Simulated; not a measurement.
# Xe in [Xe]: an all-electron calculation

Aim: the levels, the sizes of the orbitals and the parts of the energy of neutral xenon.

Program: a radial shooting solver on a logarithmic mesh, Libxc functionals. Level of theory: scalar-relativistic Kohn-Sham, MS2 meta-GGA, spin-unpolarised, spherical densities, finite nucleus. These are calculated values, not measurements, unless marked.

## 1. The atom as given

* element: xenon (Z = 54)
* charge: 0
* electrons: 54
* configuration: [Xe]
* nuclear rms radius: 4.7859 fm

The outer shells:

Xe
```
[Kr] core
4d [↑↓][↑↓][↑↓][↑↓][↑↓]
5s [↑↓]
5p [↑↓][↑↓][↑↓]
```

## 2. The calculation

Settings of this run:

```text
Z 54
configuration [Xe] 6s0 4f0
relativity scalar-relativistic
functional ms2,regtpss
spin unpolarised
nucleus finite rms 4.7859 fm
c 137.035999084
```

On the command line:

```bash
$ python run_ks.py task.json out
```

This one command runs every case of the session in turn.

**Question.** What will this run give?

**Answer**, as computed:

| quantity | value |
| --- | --- |
| total energy | -7446.91964 hartree |
| exchange-correlation share of it | 2.50 % |
| −T/E | 1.0516 |
| highest occupied level | 5p, -8.518 eV |
| most extended occupied level | 5p, <r> = 2.30 bohr |
| radius at density 0.001 e/bohr³ | 4.38 bohr |
| maxima of the radial density | 4 |
| ionisation energy, NIST | 12.130 (exp.) eV |

**Reading.** 5 principal shells are occupied and 4 maxima appear in the radial density; where shells overlap, one shows as a shoulder or not at all. Relativity lifts −T/E to 1.052. Minus the highest eigenvalue, 8.518 eV, is 70 % of the tabulated ionisation energy (12.130 eV); the potential of a semilocal functional falls off too fast, so its top eigenvalue is too shallow. 

**Sources of the measured values.**

From NIST: ionisation energy of Xe 12.1298 eV.

The run behind this took 0.14 s of wall time on one thread (processor not recorded).
